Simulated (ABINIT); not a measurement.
The system is SiGe.

```
Ge Si
1.0
     3.90445    0.00000    0.00000
    -1.95223    3.38135    0.00000
     0.00000    0.00000    6.45078
Ge Si
2 2
Direct
  0.33333 0.66667 0.00039
  0.66667 0.33333 0.50039
  0.33333 0.66667 0.37461
  0.66667 0.33333 0.87461
```

The cell comes from a database or a generator and needn't be the stable form of this composition.

Base run:

```yaml
Program: ABINIT 10.8.3 (patched build)
Functional: LDA
Potentials_or_basis: JTH PAW LDA v2.0
Cutoff: 599 eV
k_mesh: 8 × 8 × 4
Occupations: fermi-dirac, width 0.05 eV
Spin: no spin polarisation
```

Its results: band gap on the k mesh 0.35 eV, direct; pressure -2.4 GPa; largest force 0.003 eV/Å.

The run is repeated on the same cell with these changes: functional from LDA to PBEsol; potentials or basis from JTH PAW LDA v2.0 to JTH PAW PBE v2.0. What comes out?

Band gap on the k mesh 0.36 eV, indirect (least direct gap 0.40 eV); pressure -0.6 GPa; largest force 0.011 eV/Å.

Caveats: the PAW data sets were made with another functional, which shifts forces and pressure a little (some runs).

Wall-clock times with 4 atoms in the input: LDA band structure, 6.7 min; PBEsol band structure, 9.1 min. They ran on one thread of Arm Neoverse V1. Launch command: `abinit run.abi > log 2>&1`. Each time covers all that its run computed. The hosts were shared with other jobs.
